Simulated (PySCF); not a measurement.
# CdSi (triplet): changing the method, part 2 of 3

PySCF 2.14.0; each run moves one setting of the base script, with the edits that it forces. Earlier steps stand in the parts before.

## Step 3: Geometry optimisation

Run 1 changes step after the SCF: gradient → optimize.

The input, input.py:

```python
from pyscf import gto, dft
from pyscf.geomopt.geometric_solver import optimize

mol = gto.M(
    atom='Cd 0 0 0; Si 0 0 2.892',
    basis='sbkjc',
    ecp={'Cd': 'sbkjc', 'Si': 'sbkjc'},
    charge=0,
    spin=2,
    symmetry=True,
    verbose=4,
)
mf = dft.UKS(mol, xc='pw91')
mf.kernel()
g = mf.nuc_grad_method()
g.grid_response = True
mol_eq = optimize(g.as_scanner(), maxsteps=30)
print('optimised geometry (angstrom)')
print(mol_eq.tostring('raw'))
print('orbital energies (hartree):', [e[max(0, n-3):n+3].round(4) for e, n in zip(mf.mo_energy, mol.nelec)])
```

Command:

```sh
python input.py
```

Standard output:

```text
[lines on the frontier levels of each cycle are left out]
[... 67 set-up lines left out, the same as in an earlier log ...]
init E= -141.974005138565

cycle= 1 E= -132.395230703508  delta_E= 9.58  |g|= 8.05  |ddm|= 13.3

cycle= 2 E= -148.256301480599  delta_E= -15.9  |g|=  6.8  |ddm|= 15.1
cycle= 3 E= -169.529051527757  delta_E= -21.3  |g|= 1.21  |ddm|= 8.58

cycle= 4 E= -167.990747293042  delta_E= 1.54  |g|= 1.37  |ddm|= 3.41
cycle= 5 E= -169.657099454322  delta_E= -1.67  |g|= 0.766  |ddm|=  2.7
cycle= 6 E= -170.581249566124  delta_E= -0.924  |g|= 0.33  |ddm|= 1.89

cycle= 7 E= -170.413872936368  delta_E= 0.167  |g|= 0.466  |ddm|= 1.53

cycle= 8 E= -170.590011306424  delta_E= -0.176  |g|= 0.318  |ddm|= 0.394
cycle= 9 E= -170.71065162071  delta_E= -0.121  |g|= 0.13  |ddm|= 0.908
cycle= 10 E= -170.721637650666  delta_E= -0.011  |g|= 0.0859  |ddm|= 0.153
cycle= 11 E= -170.723202538721  delta_E= -0.00156  |g|= 0.0719  |ddm|= 0.0477
cycle= 12 E= -170.730531529109  delta_E= -0.00733  |g|= 0.0298  |ddm|= 0.106
cycle= 13 E= -170.732081218166  delta_E= -0.00155  |g|= 0.00235  |ddm|= 0.0735
cycle= 14 E= -170.732085915624  delta_E= -4.7e-06  |g|= 0.000549  |ddm|= 0.00612
cycle= 15 E= -170.732086205976  delta_E= -2.9e-07  |g|= 6.18e-05  |ddm|= 0.0015
cycle= 16 E= -170.732086219815  delta_E= -1.38e-08  |g|= 3.99e-05  |ddm|= 0.000391
cycle= 17 E= -170.732086224156  delta_E= -4.34e-09  |g|= 6.62e-06  |ddm|= 0.000165
cycle= 18 E= -170.732086224432  delta_E= -2.76e-10  |g|= 2.02e-06  |ddm|= 6.39e-05
Extra cycle  E= -170.732086224435  delta_E= -2.73e-12  |g|= 1.71e-06  |ddm|= 5.07e-06
converged SCF energy = -170.732086224435  <S^2> = 2.0137634  2S+1 = 3.0091616
Create scanner for <class 'pyscf.grad.uks.Gradients'>
Create scanner for <class 'pyscf.dft.uks_symm.SymAdaptedUKS'>
input.py

Current date and time:

#|     Arguments passed to driver run_optimizer():      |#
logIni                    <dir>
maxiter                   30
----------------------------------------------------------
Custom engine selected.
Bonds will be generated from interatomic distances less than 1.20 times sum of covalent radii
6 internal coordinates being used (instead of 6 Cartesians)
Internal coordinate system (atoms numbered from 1):
Distance 1-2
Translation-X 1-2
Translation-Y 1-2
Translation-Z 1-2
Rotation-A 1-2
Rotation-B 1-2
Rotation-C 1-2
> ===== Optimization Info: ====
> Job type: Energy minimization
> Maximum number of optimization cycles: 30
> Initial / maximum trust radius (Angstrom): 0.100 / 0.300
> Convergence Criteria:
> Will converge when all 5 criteria are reached:
>  |Delta-E| < 1.00e-06
>  RMS-Grad  < 3.00e-04
>  Max-Grad  < 4.50e-04
>  RMS-Disp  < 1.20e-03
>  Max-Disp  < 1.80e-03
> === End Optimization Info ===

Geometry optimization cycle 1
Cartesian coordinates (Angstrom)
 Atom        New coordinates             dX        dY        dZ
  Cd   0.000000   0.000000   0.000000    0.000000  0.000000  0.000000
  Si   0.000000   0.000000   2.892000    0.000000  0.000000  0.000000

WARN: Mole.unit (angstrom) is changed to Bohr

New geometry
   1 Cd     0.000000000000   0.000000000000   0.000000000000 AA    0.000000000000   0.000000000000   0.000000000000 Bohr
   2 Si     0.000000000000   0.000000000000   2.892000000000 AA    0.000000000000   0.000000000000   5.465087952242 Bohr

******** <class 'pyscf.scf.hf.SymAdaptedUKS_Scanner'> ********
method = SymAdaptedUKS_Scanner
initial guess = minao
damping factor = 0
level_shift factor = 0
DIIS = <class 'pyscf.scf.diis.CDIIS'>
diis_start_cycle = 1
diis_space = 8
diis_damp = 0
SCF conv_tol = 1e-09
SCF conv_tol_grad = None
SCF max_cycles = 50
direct_scf = True
direct_scf_tol = 1e-13
number electrons alpha = 13  beta = 11
XC library pyscf.dft.libxc version 7.0.0
    S. Lehtola, C. Steigemann, M. J.T. Oliveira, and M. A.L. Marques.,  SoftwareX 7, 1–5 (2018)
XC functionals = pw91
    J. P. Perdew. In P. Ziesche and H. Eschrig, editors, Proceedings of the 75. WE-Heraeus-Seminar and 21st Annual International Symposium on Electronic Structure of Solids, 11. Berlin, 1991. Akademie Verlag.
    J. P. Perdew, J. A. Chevary, S. H. Vosko, K. A. Jackson, M. R. Pederson, D. J. Singh, and C. Fiolhais.,  Phys. Rev. B 46, 6671 (1992)
    J. P. Perdew, J. A. Chevary, S. H. Vosko, K. A. Jackson, M. R. Pederson, D. J. Singh, and C. Fiolhais.,  Phys. Rev. B 48, 4978 (1993)
    J. P. Perdew. In P. Ziesche and H. Eschrig, editors, Proceedings of the 75. WE-Heraeus-Seminar and 21st Annual International Symposium on Electronic Structure of Solids, 11. Berlin, 1991. Akademie Verlag.
    J. P. Perdew, J. A. Chevary, S. H. Vosko, K. A. Jackson, M. R. Pederson, D. J. Singh, and C. Fiolhais.,  Phys. Rev. B 46, 6671 (1992)
    J. P. Perdew, J. A. Chevary, S. H. Vosko, K. A. Jackson, M. R. Pederson, D. J. Singh, and C. Fiolhais.,  Phys. Rev. B 48, 4978 (1993)
radial grids:
    Treutler-Ahlrichs [JCP 102, 346 (1995); DOI:10.1063/1.469408] (M4) radial grids

becke partition: Becke, JCP 88, 2547 (1988); DOI:10.1063/1.454033
pruning grids: <function nwchem_prune>
grids dens level: 3
symmetrized grids: True
atomic radii adjust function: <function treutler_atomic_radii_adjust>
small_rho_cutoff = 0
Freeze 0 electrons in irreps []
    24 free electrons in irreps A1 E1x E1y E2x E2y
Set gradient conv threshold to 3.16228e-05
tot grids = 41576
init E= -170.732086224435
cycle= 1 E= -170.73208622443  delta_E= 4.55e-12  |g|= 2.97e-06  |ddm|= 5.73e-06
Extra cycle  E= -170.732086224401  delta_E= 2.85e-11  |g|= 5.34e-06  |ddm|= 1.49e-05
converged SCF energy = -170.732086224401  <S^2> = 2.0137643  2S+1 = 3.0091622

******** <class 'pyscf.grad.rhf.Gradients_Scanner'> for <class 'pyscf.scf.hf.SymAdaptedUKS_Scanner'> ********
unit = Eh/Bohr
grid_response = True
--------------- SymAdaptedUKS_Scanner gradients ---------------
         x                y                z
0 Cd     0.0000000000     0.0000000000    -0.0121303399
1 Si     0.0000000000     0.0000000000     0.0121303399
----------------------------------------------
cycle 1: E = -170.732086224  dE = -170.732  norm(grad) = 0.0171549
Step    0 : Gradient = 1.213e-02/1.213e-02 (rms/max) Energy = -170.7320862244
Hessian Eigenvalues: 4.42312e-02 5.00000e-02 5.00000e-02 ... 5.00000e-02 5.00000e-02 5.00000e-02

Geometry optimization cycle 2
Cartesian coordinates (Angstrom)
 Atom        New coordinates             dX        dY        dZ
  Cd   0.000000   0.000000   0.072563    0.000000  0.000000  0.072563
  Si   0.000000   0.000000   2.819437    0.000000  0.000000 -0.072563
New geometry
   1 Cd     0.000000000000   0.000000000000   0.072563026621 AA    0.000000000000   0.000000000000   0.137124247082 Bohr
   2 Si     0.000000000000   0.000000000000   2.819436973379 AA    0.000000000000   0.000000000000   5.327963705160 Bohr

******** <class 'pyscf.scf.hf.SymAdaptedUKS_Scanner'> ********
method = SymAdaptedUKS_Scanner
initial guess = minao
damping factor = 0
level_shift factor = 0
DIIS = <class 'pyscf.scf.diis.CDIIS'>
diis_start_cycle = 1
diis_space = 8
diis_damp = 0
SCF conv_tol = 1e-09
SCF conv_tol_grad = None
SCF max_cycles = 50
direct_scf = True
direct_scf_tol = 1e-13
number electrons alpha = 13  beta = 11
XC library pyscf.dft.libxc version 7.0.0
    S. Lehtola, C. Steigemann, M. J.T. Oliveira, and M. A.L. Marques.,  SoftwareX 7, 1–5 (2018)
XC functionals = pw91
    J. P. Perdew. In P. Ziesche and H. Eschrig, editors, Proceedings of the 75. WE-Heraeus-Seminar and 21st Annual International Symposium on Electronic Structure of Solids, 11. Berlin, 1991. Akademie Verlag.
    J. P. Perdew, J. A. Chevary, S. H. Vosko, K. A. Jackson, M. R. Pederson, D. J. Singh, and C. Fiolhais.,  Phys. Rev. B 46, 6671 (1992)
    J. P. Perdew, J. A. Chevary, S. H. Vosko, K. A. Jackson, M. R. Pederson, D. J. Singh, and C. Fiolhais.,  Phys. Rev. B 48, 4978 (1993)
    J. P. Perdew. In P. Ziesche and H. Eschrig, editors, Proceedings of the 75. WE-Heraeus-Seminar and 21st Annual International Symposium on Electronic Structure of Solids, 11. Berlin, 1991. Akademie Verlag.
    J. P. Perdew, J. A. Chevary, S. H. Vosko, K. A. Jackson, M. R. Pederson, D. J. Singh, and C. Fiolhais.,  Phys. Rev. B 46, 6671 (1992)
    J. P. Perdew, J. A. Chevary, S. H. Vosko, K. A. Jackson, M. R. Pederson, D. J. Singh, and C. Fiolhais.,  Phys. Rev. B 48, 4978 (1993)
radial grids:
    Treutler-Ahlrichs [JCP 102, 346 (1995); DOI:10.1063/1.469408] (M4) radial grids

becke partition: Becke, JCP 88, 2547 (1988); DOI:10.1063/1.454033
pruning grids: <function nwchem_prune>
grids dens level: 3
symmetrized grids: True
atomic radii adjust function: <function treutler_atomic_radii_adjust>
small_rho_cutoff = 0
Freeze 0 electrons in irreps []
    24 free electrons in irreps A1 E1x E1y E2x E2y
Set gradient conv threshold to 3.16228e-05
tot grids = 41576
init E= -170.746609332852
cycle= 1 E= -170.734751367189  delta_E= 0.0119  |g|= 0.0118  |ddm|= 0.0806
cycle= 2 E= -170.734515520873  delta_E= 0.000236  |g|= 0.0208  |ddm|= 0.0714
cycle= 3 E= -170.734889526494  delta_E= -0.000374  |g|= 0.0059  |ddm|= 0.0459
cycle= 4 E= -170.734932675611  delta_E= -4.31e-05  |g|= 0.00145  |ddm|= 0.0151
cycle= 5 E= -170.734936076864  delta_E= -3.4e-06  |g|= 0.00027  |ddm|= 0.00407
cycle= 6 E= -170.734936190538  delta_E= -1.14e-07  |g|= 2.6e-05  |ddm|= 0.000693
cycle= 7 E= -170.734936192092  delta_E= -1.55e-09  |g|= 8.37e-06  |ddm|= 0.000111
cycle= 8 E= -170.734936192346  delta_E= -2.53e-10  |g|= 3.25e-06  |ddm|= 5.25e-05
Extra cycle  E= -170.734936192372  delta_E= -2.6e-11  |g|= 3.56e-06  |ddm|= 1.55e-05
converged SCF energy = -170.734936192372  <S^2> = 2.0138957  2S+1 = 3.0092495

******** <class 'pyscf.grad.rhf.Gradients_Scanner'> for <class 'pyscf.scf.hf.SymAdaptedUKS_Scanner'> ********
unit = Eh/Bohr
grid_response = True
--------------- SymAdaptedUKS_Scanner gradients ---------------
         x                y                z
0 Cd     0.0000000000     0.0000000000    -0.0080419076
[... 21 lines left out ...]
diis_start_cycle = 1
diis_space = 8
diis_damp = 0
SCF conv_tol = 1e-09
SCF conv_tol_grad = None
SCF max_cycles = 50
direct_scf = True
direct_scf_tol = 1e-13
number electrons alpha = 13  beta = 11
XC library pyscf.dft.libxc version 7.0.0
    S. Lehtola, C. Steigemann, M. J.T. Oliveira, and M. A.L. Marques.,  SoftwareX 7, 1–5 (2018)
XC functionals = pw91
    J. P. Perdew. In P. Ziesche and H. Eschrig, editors, Proceedings of the 75. WE-Heraeus-Seminar and 21st Annual International Symposium on Electronic Structure of Solids, 11. Berlin, 1991. Akademie Verlag.
    J. P. Perdew, J. A. Chevary, S. H. Vosko, K. A. Jackson, M. R. Pederson, D. J. Singh, and C. Fiolhais.,  Phys. Rev. B 46, 6671 (1992)
    J. P. Perdew, J. A. Chevary, S. H. Vosko, K. A. Jackson, M. R. Pederson, D. J. Singh, and C. Fiolhais.,  Phys. Rev. B 48, 4978 (1993)
    J. P. Perdew. In P. Ziesche and H. Eschrig, editors, Proceedings of the 75. WE-Heraeus-Seminar and 21st Annual International Symposium on Electronic Structure of Solids, 11. Berlin, 1991. Akademie Verlag.
    J. P. Perdew, J. A. Chevary, S. H. Vosko, K. A. Jackson, M. R. Pederson, D. J. Singh, and C. Fiolhais.,  Phys. Rev. B 46, 6671 (1992)
    J. P. Perdew, J. A. Chevary, S. H. Vosko, K. A. Jackson, M. R. Pederson, D. J. Singh, and C. Fiolhais.,  Phys. Rev. B 48, 4978 (1993)
radial grids:
    Treutler-Ahlrichs [JCP 102, 346 (1995); DOI:10.1063/1.469408] (M4) radial grids

becke partition: Becke, JCP 88, 2547 (1988); DOI:10.1063/1.454033
pruning grids: <function nwchem_prune>
grids dens level: 3
symmetrized grids: True
atomic radii adjust function: <function treutler_atomic_radii_adjust>
small_rho_cutoff = 0
Freeze 0 electrons in irreps []
    24 free electrons in irreps A1 E1x E1y E2x E2y
Set gradient conv threshold to 3.16228e-05
tot grids = 41576
init E= -170.763340976391
cycle= 1 E= -170.733026263041  delta_E= 0.0303  |g|= 0.025  |ddm|= 0.179
cycle= 2 E= -170.732739748733  delta_E= 0.000287  |g|= 0.037  |ddm|= 0.156
[...]
 <function nwchem_prune>
grids dens level: 3
symmetrized grids: True
atomic radii adjust function: <function treutler_atomic_radii_adjust>
small_rho_cutoff = 0
Freeze 0 electrons in irreps []
    24 free electrons in irreps A1 E1x E1y E2x E2y
Set gradient conv threshold to 3.16228e-05
tot grids = 41576
init E= -170.735292359535
cycle= 1 E= -170.736056335588  delta_E= -0.000764  |g|= 0.000701  |ddm|= 0.00484
cycle= 2 E= -170.736056427223  delta_E= -9.16e-08  |g|= 0.000826  |ddm|= 0.00384
cycle= 3 E= -170.736056978248  delta_E= -5.51e-07  |g|= 0.000187  |ddm|= 0.00153
cycle= 4 E= -170.736056990662  delta_E= -1.24e-08  |g|= 6.94e-05  |ddm|= 0.000345
cycle= 5 E= -170.736056995964  delta_E= -5.3e-09  |g|= 2.85e-05  |ddm|= 0.000211
cycle= 6 E= -170.736056997346  delta_E= -1.38e-09  |g|= 2.93e-06  |ddm|= 7.2e-05
cycle= 7 E= -170.736056997372  delta_E= -2.63e-11  |g|= 1.82e-06  |ddm|= 1.66e-05
Extra cycle  E= -170.736056997375  delta_E= -3.35e-12  |g|= 1.48e-06  |ddm|= 6.03e-06
converged SCF energy = -170.736056997375  <S^2> = 2.0134375  2S+1 = 3.008945

******** <class 'pyscf.grad.rhf.Gradients_Scanner'> for <class 'pyscf.scf.hf.SymAdaptedUKS_Scanner'> ********
unit = Eh/Bohr
grid_response = True
--------------- SymAdaptedUKS_Scanner gradients ---------------
         x                y                z
0 Cd     0.0000000000     0.0000000000     0.0002530075
1 Si     0.0000000000     0.0000000000    -0.0002530075
----------------------------------------------
cycle 5: E = -170.736056997  dE = -8.2715e-06  norm(grad) = 0.000357807
Step    4 : Displace = 3.837e-03/3.837e-03 (rms/max) Trust = 1.000e-01 (+) Grad = 2.530e-04/2.530e-04 (rms/max) E (change) = -170.7360569974 (-8.271e-06) Quality = 1.273
Hessian Eigenvalues: 4.43511e-02 5.00000e-02 5.00000e-02 ... 5.00000e-02 5.00000e-02 5.00000e-02

Geometry optimization cycle 6
Cartesian coordinates (Angstrom)
 Atom        New coordinates             dX        dY        dZ
  Cd  -0.000000   0.000000   0.139237   -0.000000  0.000000 -0.001509
  Si  -0.000000   0.000000   2.752763   -0.000000  0.000000  0.001509
New geometry
   1 Cd     0.000000000000   0.000000000000   0.139236714794 AA    0.000000000000   0.000000000000   0.263119257445 Bohr
   2 Si     0.000000000000   0.000000000000   2.752763285206 AA    0.000000000000   0.000000000000   5.201968694797 Bohr

******** <class 'pyscf.scf.hf.SymAdaptedUKS_Scanner'> ********
method = SymAdaptedUKS_Scanner
initial guess = minao
damping factor = 0
level_shift factor = 0
DIIS = <class 'pyscf.scf.diis.CDIIS'>
diis_start_cycle = 1
diis_space = 8
diis_damp = 0
SCF conv_tol = 1e-09
SCF conv_tol_grad = None
SCF max_cycles = 50
direct_scf = True
direct_scf_tol = 1e-13
number electrons alpha = 13  beta = 11
XC library pyscf.dft.libxc version 7.0.0
    S. Lehtola, C. Steigemann, M. J.T. Oliveira, and M. A.L. Marques.,  SoftwareX 7, 1–5 (2018)
XC functionals = pw91
    J. P. Perdew. In P. Ziesche and H. Eschrig, editors, Proceedings of the 75. WE-Heraeus-Seminar and 21st Annual International Symposium on Electronic Structure of Solids, 11. Berlin, 1991. Akademie Verlag.
    J. P. Perdew, J. A. Chevary, S. H. Vosko, K. A. Jackson, M. R. Pederson, D. J. Singh, and C. Fiolhais.,  Phys. Rev. B 46, 6671 (1992)
    J. P. Perdew, J. A. Chevary, S. H. Vosko, K. A. Jackson, M. R. Pederson, D. J. Singh, and C. Fiolhais.,  Phys. Rev. B 48, 4978 (1993)
    J. P. Perdew. In P. Ziesche and H. Eschrig, editors, Proceedings of the 75. WE-Heraeus-Seminar and 21st Annual International Symposium on Electronic Structure of Solids, 11. Berlin, 1991. Akademie Verlag.
    J. P. Perdew, J. A. Chevary, S. H. Vosko, K. A. Jackson, M. R. Pederson, D. J. Singh, and C. Fiolhais.,  Phys. Rev. B 46, 6671 (1992)
    J. P. Perdew, J. A. Chevary, S. H. Vosko, K. A. Jackson, M. R. Pederson, D. J. Singh, and C. Fiolhais.,  Phys. Rev. B 48, 4978 (1993)
radial grids:
    Treutler-Ahlrichs [JCP 102, 346 (1995); DOI:10.1063/1.469408] (M4) radial grids

becke partition: Becke, JCP 88, 2547 (1988); DOI:10.1063/1.454033
pruning grids: <function nwchem_prune>
grids dens level: 3
symmetrized grids: True
atomic radii adjust function: <function treutler_atomic_radii_adjust>
small_rho_cutoff = 0
Freeze 0 electrons in irreps []
    24 free electrons in irreps A1 E1x E1y E2x E2y
Set gradient conv threshold to 3.16228e-05
tot grids = 41576
init E= -170.73575828395
cycle= 1 E= -170.73605761944  delta_E= -0.000299  |g|= 0.000275  |ddm|= 0.00189
cycle= 2 E= -170.736057632952  delta_E= -1.35e-08  |g|= 0.000326  |ddm|= 0.0015
cycle= 3 E= -170.736057717941  delta_E= -8.5e-08  |g|= 7.49e-05  |ddm|= 0.000603
cycle= 4 E= -170.736057719983  delta_E= -2.04e-09  |g|= 2.83e-05  |ddm|= 0.000142
cycle= 5 E= -170.736057720908  delta_E= -9.25e-10  |g|= 1.12e-05  |ddm|= 8.58e-05
Extra cycle  E= -170.736057719424  delta_E= 1.48e-09  |g|= 3.34e-05  |ddm|= 0.000102
converged SCF energy = -170.736057719424  <S^2> = 2.0134533  2S+1 = 3.0089555

******** <class 'pyscf.grad.rhf.Gradients_Scanner'> for <class 'pyscf.scf.hf.SymAdaptedUKS_Scanner'> ********
unit = Eh/Bohr
grid_response = True
--------------- SymAdaptedUKS_Scanner gradients ---------------
         x                y                z
0 Cd     0.0000000000     0.0000000000     0.0000058702
1 Si     0.0000000000     0.0000000000    -0.0000058702
----------------------------------------------
cycle 6: E = -170.736057719  dE = -7.22049e-07  norm(grad) = 8.30165e-06
Step    5 : Displace = 1.509e-03/1.509e-03 (rms/max) Trust = 1.414e-01 (+) Grad = 5.870e-06/5.870e-06 (rms/max) E (change) = -170.7360577194 (-7.220e-07) Quality = 1.001
Hessian Eigenvalues: 4.33221e-02 5.00000e-02 5.00000e-02 ... 5.00000e-02 5.00000e-02 5.00000e-02

Geometry optimization cycle 7
Cartesian coordinates (Angstrom)
 Atom        New coordinates             dX        dY        dZ
  Cd  -0.000000   0.000000   0.139201   -0.000000  0.000000 -0.000036
  Si  -0.000000   0.000000   2.752799   -0.000000  0.000000  0.000036
New geometry
   1 Cd     0.000000000000   0.000000000000   0.139200862971 AA    0.000000000000   0.000000000000   0.263051507318 Bohr
   2 Si     0.000000000000   0.000000000000   2.752799137029 AA    0.000000000000   0.000000000000   5.202036444924 Bohr

******** <class 'pyscf.scf.hf.SymAdaptedUKS_Scanner'> ********
method = SymAdaptedUKS_Scanner
initial guess = minao
damping factor = 0
level_shift factor = 0
DIIS = <class 'pyscf.scf.diis.CDIIS'>
diis_start_cycle = 1
diis_space = 8
diis_damp = 0
SCF conv_tol = 1e-09
SCF conv_tol_grad = None
SCF max_cycles = 50
direct_scf = True
direct_scf_tol = 1e-13
number electrons alpha = 13  beta = 11
XC library pyscf.dft.libxc version 7.0.0
    S. Lehtola, C. Steigemann, M. J.T. Oliveira, and M. A.L. Marques.,  SoftwareX 7, 1–5 (2018)
XC functionals = pw91
    J. P. Perdew. In P. Ziesche and H. Eschrig, editors, Proceedings of the 75. WE-Heraeus-Seminar and 21st Annual International Symposium on Electronic Structure of Solids, 11. Berlin, 1991. Akademie Verlag.
    J. P. Perdew, J. A. Chevary, S. H. Vosko, K. A. Jackson, M. R. Pederson, D. J. Singh, and C. Fiolhais.,  Phys. Rev. B 46, 6671 (1992)
    J. P. Perdew, J. A. Chevary, S. H. Vosko, K. A. Jackson, M. R. Pederson, D. J. Singh, and C. Fiolhais.,  Phys. Rev. B 48, 4978 (1993)
    J. P. Perdew. In P. Ziesche and H. Eschrig, editors, Proceedings of the 75. WE-Heraeus-Seminar and 21st Annual International Symposium on Electronic Structure of Solids, 11. Berlin, 1991. Akademie Verlag.
    J. P. Perdew, J. A. Chevary, S. H. Vosko, K. A. Jackson, M. R. Pederson, D. J. Singh, and C. Fiolhais.,  Phys. Rev. B 46, 6671 (1992)
    J. P. Perdew, J. A. Chevary, S. H. Vosko, K. A. Jackson, M. R. Pederson, D. J. Singh, and C. Fiolhais.,  Phys. Rev. B 48, 4978 (1993)
radial grids:
    Treutler-Ahlrichs [JCP 102, 346 (1995); DOI:10.1063/1.469408] (M4) radial grids

becke partition: Becke, JCP 88, 2547 (1988); DOI:10.1063/1.454033
pruning grids: <function nwchem_prune>
grids dens level: 3
symmetrized grids: True
atomic radii adjust function: <function treutler_atomic_radii_adjust>
small_rho_cutoff = 0
Freeze 0 electrons in irreps []
    24 free electrons in irreps A1 E1x E1y E2x E2y
Set gradient conv threshold to 3.16228e-05
tot grids = 41576
init E= -170.736050615537
cycle= 1 E= -170.736057706298  delta_E= -7.09e-06  |g|= 0.000104  |ddm|= 0.000304
cycle= 2 E= -170.736057591277  delta_E= 1.15e-07  |g|= 0.000312  |ddm|= 0.000872
cycle= 3 E= -170.736057721186  delta_E= -1.3e-07  |g|= 5.27e-06  |ddm|= 0.000639
cycle= 4 E= -170.736057721224  delta_E= -3.8e-11  |g|= 1.29e-06  |ddm|= 1.35e-05
Extra cycle  E= -170.736057721221  delta_E= 2.64e-12  |g|= 1.82e-06  |ddm|= 4.66e-06
converged SCF energy = -170.736057721221  <S^2> = 2.013455  2S+1 = 3.0089566

******** <class 'pyscf.grad.rhf.Gradients_Scanner'> for <class 'pyscf.scf.hf.SymAdaptedUKS_Scanner'> ********
unit = Eh/Bohr
grid_response = True
--------------- SymAdaptedUKS_Scanner gradients ---------------
         x                y                z
0 Cd     0.0000000000     0.0000000000     0.0000002661
1 Si     0.0000000000     0.0000000000    -0.0000002661
----------------------------------------------
cycle 7: E = -170.736057721  dE = -1.79679e-09  norm(grad) = 3.76265e-07
Step    6 : Displace = 3.585e-05/3.585e-05 (rms/max) Trust = 2.000e-01 (+) Grad = 2.661e-07/2.661e-07 (rms/max) E (change) = -170.7360577212 (-1.797e-09) Quality = 4.518
Hessian Eigenvalues: 4.33221e-02 5.00000e-02 5.00000e-02 ... 5.00000e-02 5.00000e-02 5.00000e-02
Converged! =D

    #| If this code has benefited your research, please support us by citing: |#
    #| Wang, L.-P.; Song, C.C. (2016) "Geometry optimization made simple with |#
    #| translation and rotation coordinates", J. Chem, Phys. 144, 214108.     |#
    #|                                     |#
optimised geometry (angstrom)
Cd          0.00000000        0.00000000        0.13920086
Si          0.00000000        0.00000000        2.75279914
orbital energies (hartree): [array([-0.2425, -0.1564, -0.1564, -0.141 , -0.0488, -0.0488]), array([-0.4649, -0.3519, -0.2329, -0.1238, -0.0994, -0.0994])]
```

It took 20 s on 1 thread, shared host.

Result: at the starting geometry E(SCF) = -170.732086 Eh (no change), ⟨S²⟩ = 2.014, optimised bond 2.614 Å in 7 steps; the optimisation lowers the energy by 0.108 eV.

Relaxation path: (the energy doesn't fall at every step)

| step | energy from step 1 (hartree) |
| --- | --- |
| 1 | 0.000000 |
| 2 | -0.002850 |
| 3 | -0.001732 |
| 4 | -0.003963 |
| 5 | -0.003971 |
| 6 | -0.003971 |
| 7 | -0.003971 |

The bond:

| bond | before (Å) | after (Å) | change (Å) |
| --- | --- | --- | --- |
| Cd1–Si2 | 2.892 | 2.614 | -0.278 |

(Part 2 of 3 ends here.)
